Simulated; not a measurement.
# Ta3Ru: energy landscapes

This session takes Ta3Ru and sets out to compute the harmonic modes and see what random moves of the atoms cost.

Program: an electronic-structure code. Level of theory: DFT r2SCAN, scalar-relativistic, plane waves, PAW. These are calculated values, not measurements.

1 further run of the same task is left out (set aside as unsound or not needed).

**1. The structure to begin with**

It takes space group Cmmm (No. 65, orthorhombic). The conventional cell has a = 3.310 Å, b = 4.671 Å, c = 8.740 Å, α = 90.00°, β = 90.00°, γ = 90.00°. Around Ta (site symmetry mm2) lie 2 Ru at 2.64 Å and 6 Ta at 2.84 to 2.86 Å. Ta (site symmetry mmm) is surrounded by 8 Ta at 2.84 to 2.86 Å. Ru (site symmetry mmm) is surrounded by 4 Ta at 2.64 Å and 4 Ru at 2.86 Å.

As a file:

```cif
data_structure
_symmetry_space_group_name_H-M 'P 1'
_symmetry_Int_Tables_number 1
_cell_length_a 2.8623
_cell_length_b 2.8623
_cell_length_c 8.7404
_cell_angle_alpha 90.000
_cell_angle_beta 90.000
_cell_angle_gamma 109.361
_cell_volume 67.56
loop_
_atom_site_label
_atom_site_type_symbol
_atom_site_fract_x
_atom_site_fract_y
_atom_site_fract_z
_atom_site_occupancy
Ta1 Ta 0.50000 0.50000 0.76434 1
Ta2 Ta 0.00000 0.00000 0.50000 1
Ta3 Ta 0.50000 0.50000 0.23566 1
Ru1 Ru 0.00000 0.00000 0.00000 1
```

It goes back to an entry of the Materials Project, which need not be the stable form.

It is the result of an earlier relaxation at this level (volume 16.89 Å³/atom; gap on the mesh: none (metal)).

**2. Zero of the scan**

Input file input.yaml:

```yaml
crystal:
  lattice:
    - [1.6547984535, -2.3354608817, 0.0]
    - [1.6547984535, 2.3354608817, 0.0]
    - [0.0, 0.0, 8.7403954297]
  atoms:
    - { symbol: Ta, position: [0.5, 0.5, 0.7643396366] }
    - { symbol: Ta, position: [0.0, 0.0, 0.5] }
    - { symbol: Ta, position: [0.5, 0.5, 0.2356603634] }
    - { symbol: Ru, position: [0.0, 0.0, 0.0] }
basis:
  ecutwfc: 500
kpoints:
  mp_grid: { grid: [18, 18, 6] }
hamiltonian:
  xc: r2scan
scf:
  occupations: { method: gaussian, width: 0.15 }
output:
  forces: true
  stress: true
  eigenvalues: true
```

Run with:

```console
dft run input.yaml --threads 2 --pin off --max-ram 5120MiB --backend cpu --events-out ev --progress --plain --runs-dir out
```

Output, shortened:

```text
Warning: RAYON_NUM_THREADS=2 ignored (pool sized by the plan → 2); use --threads N
[...]
Pseudopotentials: kind: paw
Pseudopotential: Ta, paw, valence charge 13, recommended cutoff 500 eV (meta_gga), Ta.paw
Pseudopotential: Ru, paw, valence charge 16, recommended cutoff 500 eV (meta_gga), Ru.paw
Functional definition: r2SCAN
[...]
Crystal: 4 atoms, lattice volume = 67.558 Å³
Basis set: ecut = 500 eV, 1705 PW (Γ), exchange–correlation on 96×96×256 points (64 copies of the dense FFT grid, shifted against one another)
Bands: 33, of which v1, the nominal top of the filled ones, is band 28 counted from 1 (27 counted from 0)
Symmetry: 8 space group operations
Space group: Cmmm (ITA 65), of the structure as read, at distance tolerance 4.1e-5 Å
k-points: 364 of 1944
[...]
SCF iter   1: F=—  HF=-35724.169555 eV  |F-HF|=—  |Δ(HF+E_count)|=         —  Δρ=2.44e-2  dr2=1.68e0  dr2_τ=1.16e-1  ethr=1.77e-3  ⟨swp⟩=4.8  Hψ=42325  notcnv=0
[...]
SCF iter   9: F=-35724.169746 eV  HF=-35724.169746 eV  |F-HF|=1.24e-8  |Δ(HF+E_count)|=   1.34e-8  Δρ=2.81e-6  dr2=1.61e-8  dr2_τ=1.09e-9  ethr=1.36e-10  ⟨swp⟩=2.7  Hψ=41940  notcnv=0
[...]
SCF converged after 9 iterations
Free energy (F): -35724.169746 eV
[...]
E sigma→0 (E₀):  -35724.147957 eV
Entropy (-TS):   -0.043580 eV (-10.895 meV/atom)
Fermi energy:    19.690790 eV
[...]
--- Forces (eV/Å), atoms counted from 1 ---
  atom   1  Ta     0.00000000     0.00000000     0.00165111
  atom   2  Ta    -0.00000000     0.00000000     0.00000000
  atom   3  Ta    -0.00000000    -0.00000000    -0.00165111
  atom   4  Ru    -0.00000000     0.00000000     0.00000000
[...]
--- Stress (GPa, compression-positive) ---
        0.039124       0.000000      -0.000000
        0.000000      -0.099226       0.000000
       -0.000000       0.000000       0.030826
  P = ⅓ Tr σ = -0.0098 GPa (-0.098 kbar)
--- Band table (eV; the first three rows and the last of 364) ---
[...]
```

Wall time 48 s (2 threads of Arm Neoverse V2, shared host); peak memory 1 GiB.

Reference values: F = -35724.1697 eV; pressure -0.01 GPa; largest force 0.002 eV/Å; gap on the mesh none (metal).

**3. Harmonic modes of this cell**

input.yaml, as its differences from that of step 2:

```diff
@@ -19,4 +19,8 @@
 output:
-  forces: true
-  stress: true
   eigenvalues: true
+phonons:
+  method: fd
+  supercell: [1, 1, 1]
+  amplitude: 0.02
+  eigenvectors: true
+  dielectric: false
```

Run with:

```console
dft run input.yaml --threads 2 --pin off --max-ram 5120MiB --backend cpu --events-out ev --progress --plain --runs-dir out
```

Output:

```text
Warning: RAYON_NUM_THREADS=2 ignored (pool sized by the plan → 2); use --threads N
Engine: dft, aarch64-unknown-linux-gnu
[... 4 set-up lines as earlier in the session ...]
  parameter k0 = 0.174
  parameter k1 = 0.065
  parameter a1 = 4.9479
  exchange = r2scan_x(k0 = k0, k1 = k1, a1 = a1)
  correlation = r2scan_c
Crystal: 4 atoms, lattice volume = 67.558 Å³
Basis set: ecut = 500 eV, 1705 PW (Γ), exchange–correlation on 120×120×320 points (125 copies of the dense FFT grid, shifted against one another)
Bands: 33, of which v1, the nominal top of the filled ones, is band 28 counted from 1 (27 counted from 0)
[... 1 set-up line as earlier in the session ...]
k-points: 364 of 1944
Non-local potential: Ta, projectors of the file, l = 0: 3, l = 1: 2, l = 2: 2, l = 3: 1
Non-local potential: Ru, projectors of the file, l = 0: 3, l = 1: 2, l = 2: 2, l = 3: 1
PAW form: soft (Blöchl's): semilocal exchange-correlation on the pseudo side does not see the compensation charge
PAW frozen core: Ta, regenerated for the run's functional (the file was generated under x = pbe(κ = 0.804, μ = 0.2195149727645171), c = pbe(β = 0.06672455060314922))
PAW frozen core: Ru, regenerated for the run's functional (the file was generated under x = pbe(κ = 0.804, μ = 0.2195149727645171), c = pbe(β = 0.06672455060314922))
PAW one-centre angular grid: Ta, 590 points (default); XC on 160 Gauss nodes
PAW one-centre angular grid: Ru, 590 points (default); XC on 160 Gauss nodes
Initial density: superposition of atomic densities (neutral atoms: chi_scale 0, normalization atom), corrected by the library's trained network
Initial wavefunctions: pseudopotential atomic-orbital guess
Functional: x = r2scan, c = r2scan; τ floored in thin density (d = 2e-4 eV/Å³)
SCF iter   1: F=—  HF=-35724.169555 eV  |F-HF|=—  |Δ(HF+E_count)|=         —  Δρ=2.44e-2  dr2=1.68e0  dr2_τ=1.16e-1  ethr=1.77e-3  ⟨swp⟩=4.8  Hψ=42325  notcnv=0
preconditioner: auto → Kerker (q_TF=auto, 2.636 Å⁻¹)  [metal: Δε(μ)=0.002 eV  Ē_g=4.765 eV  σ=0.150 eV  W_gap=0.01  n_scr=18 (ndim 8)  ℏωp=21.7 eV  f_vac=0.000  D(μ)=3.36/eV (n_scr^D=34)]
SCF iter   2: F=—  HF=-35724.217620 eV  |F-HF|=—  |Δ(HF+E_count)|=   4.81e-2  Δρ=2.45e-2  dr2=1.00e0  dr2_τ=1.11e-1  ethr=1.77e-3  ⟨swp⟩=2.0  Hψ=16551  notcnv=0  defer=145
SCF iter   3: F=—  HF=-35724.169954 eV  |F-HF|=—  |Δ(HF+E_count)|=   4.77e-2  Δρ=4.78e-3  dr2=1.63e-2  dr2_τ=1.12e-3  ethr=1.77e-3  ⟨swp⟩=1.9  Hψ=12660  notcnv=0  defer=145
SCF iter   4: F=—  HF=-35724.170078 eV  |F-HF|=—  |Δ(HF+E_count)|=   1.24e-4  Δρ=1.14e-3  dr2=4.95e-3  dr2_τ=2.18e-4  ethr=2.97e-5  ⟨swp⟩=2.1  Hψ=20278  notcnv=0  defer=131
SCF iter   5: F=—  HF=-35724.169794 eV  |F-HF|=—  |Δ(HF+E_count)|=   2.83e-4  Δρ=8.92e-4  dr2=2.04e-3  dr2_τ=5.00e-5  ethr=9.01e-6  ⟨swp⟩=1.8  Hψ=14296  notcnv=0  defer=131
SCF iter   6: F=—  HF=-35724.169750 eV  |F-HF|=—  |Δ(HF+E_count)|=   4.41e-5  Δρ=3.08e-4  dr2=1.22e-4  dr2_τ=8.31e-6  ethr=3.70e-6  ⟨swp⟩=1.1  Hψ=11914  notcnv=0  defer=131
SCF iter   7: F=—  HF=-35724.169744 eV  |F-HF|=—  |Δ(HF+E_count)|=   6.08e-6  Δρ=5.62e-5  dr2=2.86e-6  dr2_τ=1.38e-7  ethr=2.22e-7  ⟨swp⟩=1.5  Hψ=12290  notcnv=0  defer=131
SCF iter   8: F=—  HF=-35724.169746 eV  |F-HF|=—  |Δ(HF+E_count)|=   2.26e-6  Δρ=9.40e-6  dr2=7.64e-8  dr2_τ=7.37e-9  ethr=5.20e-9  ⟨swp⟩=2.0  Hψ=21931  notcnv=0  defer=30
SCF iter   9: F=—  HF=-35724.169746 eV  |F-HF|=—  |Δ(HF+E_count)|=   1.40e-8  Δρ=2.65e-6  dr2=1.36e-8  dr2_τ=9.07e-10  ethr=1.39e-10  ⟨swp⟩=2.1  Hψ=16668  notcnv=0  defer=30
SCF iter  10: F=—  HF=-35724.169746 eV  |F-HF|=—  |Δ(HF+E_count)|=  1.67e-10  Δρ=1.34e-6  dr2=2.93e-9  dr2_τ=1.33e-10  ethr=2.47e-11  ⟨swp⟩=2.2  Hψ=15876  notcnv=0  defer=30
[... 1 line left out ...]
SCF 1 converged in 11 iterations: F = -35724.169746 eV  dr2 = 3.03e-11
Initial density: handed on by an earlier stage of this run
Initial wavefunctions: those handed on with the density
[... 2 lines left out ...]
preconditioner: auto → Kerker (q_TF=auto, 2.636 Å⁻¹)  [metal: Δε(μ)=0.001 eV  Ē_g=4.782 eV  σ=0.150 eV  W_gap=0.01  n_scr=18 (ndim 8)  ℏωp=21.7 eV  f_vac=0.000  D(μ)=3.87/eV (n_scr^D=46)]
[... 1 line left out ...]
SCF 2 converged in 2 iterations: F = -35724.169746 eV  dr2 = 9.08e-12
Symmetry: 4 space group operations
k-points: 364 of 1944 (time reversal used)
[... 2 lines left out ...]
preconditioner: auto → Kerker (q_TF=auto, 2.636 Å⁻¹)  [metal: Δε(μ)=0.001 eV  Ē_g=4.782 eV  σ=0.150 eV  W_gap=0.00  n_scr=18 (ndim 8)  ℏωp=21.7 eV  f_vac=0.000  D(μ)=3.88/eV (n_scr^D=46)]
[... 8 lines left out ...]
SCF 3 converged in 9 iterations: F = -35724.168650 eV  dr2 = 6.31e-11
Symmetry: 2 space group operations
k-points: 524 of 1944 (time reversal used)
[... 2 lines left out ...]
preconditioner: auto → Kerker (q_TF=auto, 2.636 Å⁻¹)  [metal: Δε(μ)=0.001 eV  Ē_g=4.782 eV  σ=0.150 eV  W_gap=0.00  n_scr=18 (ndim 8)  ℏωp=21.7 eV  f_vac=0.000  D(μ)=3.87/eV (n_scr^D=46)]
[... 9 lines left out ...]
SCF 4 converged in 10 iterations: F = -35724.168103 eV  dr2 = 6.46e-11
[... 10 lines left out ...]
SCF 5 converged in 9 iterations: F = -35724.168119 eV  dr2 = 7.14e-12
[... 6 lines left out ...]
SCF iter   6: F=—  HF=-35724.168305 eV  |F-HF|=—  |Δ(HF+E_count)|=   4.12e-7  Δρ=2.47e-5  dr2=2.12e-6  dr2_τ=9.31e-8  ethr=1.35e-8  ⟨swp⟩=2.0  Hψ=21335  notcnv=0  defer=213
SCF iter   7: F=—  HF=-35724.168307 eV  |F-HF|=—  |Δ(HF+E_count)|=   1.66e-6  Δρ=8.87e-6  dr2=3.48e-7  dr2_τ=2.36e-9  ethr=3.85e-9  ⟨swp⟩=1.0  Hψ=17084  notcnv=0  defer=213
SCF iter   8: F=—  HF=-35724.168307 eV  |F-HF|=—  |Δ(HF+E_count)|=   2.11e-8  Δρ=2.31e-6  dr2=1.51e-8  dr2_τ=6.38e-10  ethr=6.32e-10  ⟨swp⟩=1.2  Hψ=17178  notcnv=0  defer=213
SCF iter   9: F=—  HF=-35724.168307 eV  |F-HF|=—  |Δ(HF+E_count)|=   1.07e-9  Δρ=6.07e-7  dr2=4.62e-10  dr2_τ=2.34e-11  ethr=2.74e-11  ⟨swp⟩=2.0  Hψ=29695  notcnv=0  defer=213
SCF iter  10: F=-35724.168307 eV  HF=-35724.168307 eV  |F-HF|=3.64e-11  |Δ(HF+E_count)|=  7.28e-12  Δρ=1.66e-7  dr2=4.17e-11  dr2_τ=2.99e-12  ethr=1.00e-12  ⟨swp⟩=4.9  Hψ=66199  notcnv=0
SCF 6 converged in 10 iterations: F = -35724.168307 eV  dr2 = 4.17e-11
iter 1 solved again at ethr=1.56e-6 eV; its pass at ethr=3.10e-3 eV (dr2=8.57e-4 eV) is discarded
SCF iter   1: F=—  HF=-35724.168362 eV  |F-HF|=—  |Δ(HF+E_count)|=         —  Δρ=7.34e-4  dr2=3.05e-4  dr2_τ=3.19e-5  ethr=1.56e-6  ⟨swp⟩=2.1  Hψ=97824  notcnv=0  defer=217
preconditioner: auto → Kerker (q_TF=auto, 2.636 Å⁻¹)  [metal: Δε(μ)=0.000 eV  Ē_g=4.782 eV  σ=0.150 eV  W_gap=0.00  n_scr=18 (ndim 8)  ℏωp=21.7 eV  f_vac=0.000  D(μ)=3.88/eV (n_scr^D=46)]
SCF iter   2: F=—  HF=-35724.168346 eV  |F-HF|=—  |Δ(HF+E_count)|=   1.56e-5  Δρ=4.15e-4  dr2=9.94e-5  dr2_τ=6.73e-6  ethr=5.54e-7  ⟨swp⟩=2.1  Hψ=21915  notcnv=0  defer=217
SCF iter   3: F=—  HF=-35724.168346 eV  |F-HF|=—  |Δ(HF+E_count)|=   3.52e-7  Δρ=1.08e-4  dr2=1.33e-5  dr2_τ=6.54e-7  ethr=1.81e-7  ⟨swp⟩=2.0  Hψ=22822  notcnv=0  defer=217
SCF iter   4: F=—  HF=-35724.168345 eV  |F-HF|=—  |Δ(HF+E_count)|=   5.88e-7  Δρ=6.16e-5  dr2=3.47e-6  dr2_τ=1.45e-7  ethr=2.42e-8  ⟨swp⟩=1.1  Hψ=17151  notcnv=0  defer=217
Step cancelled. What follows is not a result of the run: it is the report of the last solve that finished, which converged after 10 SCF iterations.
Free energy (F): -35724.168307 eV
Harris-Foulkes:  -35724.168307 eV  (|F-HF|=3.64e-11)
Internal energy: -35724.124737 eV  (E = F + TS)
E sigma→0 (E₀):  -35724.146522 eV
Entropy (-TS):   -0.043569 eV (-10.892 meV/atom)
Fermi energy:    19.690942 eV
--- Per-component energies (eV) ---
  E_band       = -440.710868
  E_kinetic    = 1615.582707
  E_local      = -3303.506202  (includes V_loc(G=0)·N_el)
  E_nonlocal   = 388.256579
  E_hartree    = 1165.181926
  E_xc         = -797.750095
  E_vxc        = -933.482753  (∫ρ·V_xc dr)
  E_paw        = -28748.301416  (= ΣΔE_a)
  E_vpaw       = -590.424494  (= ΣTr[D̂ρ^β])
  E_aug_tail   = 0.000343  (compensation charges beyond the density's cutoff)
  E_vtau       = 52.499323  (kinetic-family band-sum trace: ∫τ·v_τ [+ j·A + Jᵃ·Aᵃ] dr)
  E_ewald      = -6041.008784
  E_core_change = -2.579796  (= ΣΔE_core)
  E_smearing   = -0.043569  (= −TS)
  E_closure    = 0.000000  (closes the sum)
  Σ components = -35724.168307   (vs F -35724.168307, Δ=0.00e0)
--- Forces (eV/Å), atoms counted from 1 ---
  atom   1  Ta     0.00000000     0.02890180     0.07316223
  atom   2  Ta    -0.00000000    -0.04843514    -0.15524303
  atom   3  Ta     0.00000000     0.02767908     0.06592185
  atom   4  Ru     0.00000000    -0.00814585     0.01615793
  max |Σ_I F_I| component: 1.03e-6 eV/Å
End of that report.
Error: SIGTERM received: cancelled by the caller after 4 completed SCF iterations
```

Wall time 7.8 min (2 threads of Arm Neoverse V2, shared host).

It was stopped at the time limit.

**4. The scan: random displacements**

All atoms are moved at random with no net shift, in some cells together with a random strain.

**5. Point rms move = 0.154 Å**

Input file input.yaml:

```yaml
crystal:
  lattice:
    - [1.6547984535, -2.3354608817, 0.0]
    - [1.6547984535, 2.3354608817, 0.0]
    - [0.0, 0.0, 8.7403954297]
  atoms:
    - { symbol: Ta, position: [0.5230083005, 0.521783555, 0.7606472629] }
    - { symbol: Ta, position: [-0.025276399, -0.0755235916, 0.4940389564] }
    - { symbol: Ta, position: [0.4904596478, 0.4825059058, 0.2389298373] }
    - { symbol: Ru, position: [0.0118084507, 0.0712341308, 0.0063839433] }
basis:
  ecutwfc: 500
kpoints:
  mp_grid: { grid: [18, 18, 6] }
hamiltonian:
  xc: r2scan
scf:
  occupations: { method: gaussian, width: 0.15 }
output:
  forces: true
  stress: true
  eigenvalues: true
```

Run with:

```console
dft run input.yaml --threads 2 --pin off --max-ram 5120MiB --backend cpu --events-out ev --progress --plain --runs-dir out
```

Output, shortened:

```text
Warning: RAYON_NUM_THREADS=2 ignored (pool sized by the plan → 2); use --threads N
[...]
[... 4 set-up lines as earlier in the session ...]
[...]
Crystal: 4 atoms, lattice volume = 67.558 Å³
Basis set: ecut = 500 eV, 1705 PW (Γ), exchange–correlation on 96×96×256 points (64 copies of the dense FFT grid, shifted against one another)
Bands: 33, of which v1, the nominal top of the filled ones, is band 28 counted from 1 (27 counted from 0)
Symmetry: 1 space group operations
Space group: P1 (ITA 1), of the structure as read, at distance tolerance 4.1e-5 Å
k-points: 976 of 1944 (time reversal used)
[...]
SCF iter   1: F=—  HF=-35723.870947 eV  |F-HF|=—  |Δ(HF+E_count)|=         —  Δρ=2.30e-2  dr2=1.54e0  dr2_τ=1.13e-1  ethr=1.77e-3  ⟨swp⟩=4.8  Hψ=113572  notcnv=0
[...]
SCF iter   9: F=-35723.880135 eV  HF=-35723.880135 eV  |F-HF|=3.61e-9  |Δ(HF+E_count)|=   1.11e-8  Δρ=3.99e-6  dr2=1.10e-8  dr2_τ=3.17e-9  ethr=1.82e-10  ⟨swp⟩=5.3  Hψ=128470  notcnv=0
[...]
SCF converged after 9 iterations
Free energy (F): -35723.880135 eV
[...]
E sigma→0 (E₀):  -35723.858261 eV
Entropy (-TS):   -0.043749 eV (-10.937 meV/atom)
Fermi energy:    19.683068 eV
[...]
--- Forces (eV/Å), atoms counted from 1 ---
  atom   1  Ta    -0.74244695     0.15592254     0.52056912
  atom   2  Ta     1.31321792     0.25166782     0.50442799
  atom   3  Ta    -0.10014219     0.25407599    -0.31932273
  atom   4  Ru    -0.47064279    -0.66167320    -0.70563739
[...]
--- Stress (GPa, compression-positive) ---
       -0.373119      -0.523015       1.020681
       -0.523015       0.579146       0.164719
        1.020681       0.164719       2.905157
  P = ⅓ Tr σ = 1.0371 GPa (10.371 kbar)
--- Band table (eV; the first three rows and the last of 976) ---
[...]
```

Run time: 3.2 min. Hardware: 2 threads of Arm Neoverse V2, shared host; peak memory 2 GiB.

**6. At rms move = 0.463 Å**

Input file input.yaml:

```yaml
crystal:
  lattice:
    - [1.766431575, -2.2701642245, -0.0924580309]
    - [1.6365387465, 2.1781282356, -0.0131498211]
    - [-0.2789023599, 0.1484043513, 8.3010800234]
  atoms:
    - { symbol: Ta, position: [0.4961275635, 0.5284394619, 0.7630972033] }
    - { symbol: Ta, position: [-0.0199594885, -0.1771825038, 0.5319802227] }
    - { symbol: Ta, position: [0.433268751, 0.4512610345, 0.1873474146] }
    - { symbol: Ru, position: [0.0905631739, 0.1974820074, 0.0175751595] }
basis:
  ecutwfc: 500
kpoints:
  mp_grid: { grid: [18, 18, 6] }
hamiltonian:
  xc: r2scan
scf:
  occupations: { method: gaussian, width: 0.15 }
output:
  forces: true
  stress: true
  eigenvalues: true
```

Run with:

```console
dft run input.yaml --threads 2 --pin off --max-ram 5120MiB --backend cpu --events-out ev --progress --plain --runs-dir out
```

Output:

```text
Warning: RAYON_NUM_THREADS=2 ignored (pool sized by the plan → 2); use --threads N
[... 10 set-up lines as earlier in the session ...]
Crystal: 4 atoms, lattice volume = 62.695 Å³
Basis set: ecut = 500 eV, 1573 PW (Γ), exchange–correlation on 96×80×256 points (64 copies of the dense FFT grid, shifted against one another)
Bands: 33, of which v1, the nominal top of the filled ones, is band 28 counted from 1 (27 counted from 0)
[... 1 set-up line as earlier in the session ...]
Space group: P1 (ITA 1), of the structure as read, at distance tolerance 4.0e-5 Å
k-points: 976 of 1944 (time reversal used)
[... 10 set-up lines as earlier in the session ...]
SCF iter   1: F=—  HF=-35713.701403 eV  |F-HF|=—  |Δ(HF+E_count)|=         —  Δρ=4.43e-2  dr2=8.29e0  dr2_τ=6.28e-1  ethr=1.77e-3  ⟨swp⟩=5.5  Hψ=130286  notcnv=0
preconditioner: auto → Kerker (q_TF=auto, 2.669 Å⁻¹)  [metal: Δε(μ)=0.001 eV  Ē_g=5.987 eV  σ=0.150 eV  W_gap=0.00  n_scr=20 (ndim 8)  ℏωp=22.5 eV  f_vac=0.000  D(μ)=2.45/eV (n_scr^D=20)]
SCF iter   2: F=—  HF=-35713.169827 eV  |F-HF|=—  |Δ(HF+E_count)|=   5.32e-1  Δρ=1.75e-2  dr2=9.32e-1  dr2_τ=6.89e-2  ethr=1.77e-3  ⟨swp⟩=2.3  Hψ=47515  notcnv=0  defer=361
SCF iter   3: F=—  HF=-35713.155979 eV  |F-HF|=—  |Δ(HF+E_count)|=   1.38e-2  Δρ=6.77e-3  dr2=1.43e-1  dr2_τ=5.72e-3  ethr=1.70e-3  ⟨swp⟩=2.0  Hψ=35700  notcnv=0  defer=361
SCF iter   4: F=—  HF=-35713.148148 eV  |F-HF|=—  |Δ(HF+E_count)|=   7.83e-3  Δρ=2.60e-3  dr2=5.20e-3  dr2_τ=3.40e-4  ethr=2.59e-4  ⟨swp⟩=2.0  Hψ=40141  notcnv=0  defer=361
SCF iter   5: F=—  HF=-35713.147482 eV  |F-HF|=—  |Δ(HF+E_count)|=   6.66e-4  Δρ=8.67e-4  dr2=9.70e-4  dr2_τ=1.54e-4  ethr=9.46e-6  ⟨swp⟩=2.3  Hψ=53666  notcnv=0  defer=326
SCF iter   6: F=—  HF=-35713.147443 eV  |F-HF|=—  |Δ(HF+E_count)|=   3.99e-5  Δρ=4.10e-4  dr2=3.53e-4  dr2_τ=1.95e-5  ethr=1.76e-6  ⟨swp⟩=2.0  Hψ=52684  notcnv=0  defer=326
SCF iter   7: F=—  HF=-35713.147432 eV  |F-HF|=—  |Δ(HF+E_count)|=   1.08e-5  Δρ=2.12e-4  dr2=6.51e-5  dr2_τ=5.99e-6  ethr=6.43e-7  ⟨swp⟩=2.0  Hψ=40682  notcnv=0  defer=326
SCF iter   8: F=—  HF=-35713.147433 eV  |F-HF|=—  |Δ(HF+E_count)|=   7.96e-7  Δρ=5.73e-5  dr2=6.97e-6  dr2_τ=1.68e-7  ethr=1.18e-7  ⟨swp⟩=2.0  Hψ=35438  notcnv=0  defer=326
SCF iter   9: F=—  HF=-35713.147432 eV  |F-HF|=—  |Δ(HF+E_count)|=   1.06e-7  Δρ=2.21e-5  dr2=7.73e-7  dr2_τ=5.88e-8  ethr=1.27e-8  ⟨swp⟩=2.0  Hψ=41808  notcnv=0  defer=326
```

Run time: 3.2 min. Hardware: 2 threads of Arm Neoverse V2, shared host.

The run hit its time limit, so its numbers aren't used.

**7. The scan collected**

| point | energy above the reference (meV/cell) | pressure (GPa) | largest force (eV/Å) |
| --- | --- | --- | --- |
| rms move = 0.154 Å | 289.6 | 1.0 | 1.43 |

**8. What came out**

```
                                quantity                                 value
  points finished (random displacements)                                     1
costliest of them (random displacements)  289.6 meV/cell at rms move = 0.154 Å
```

**Reading.** Normal modes: this part did not finish, so it gives no result. Random displacements: these few points are not enough to trace the curve. Spin-orbit coupling is left out for Ta.
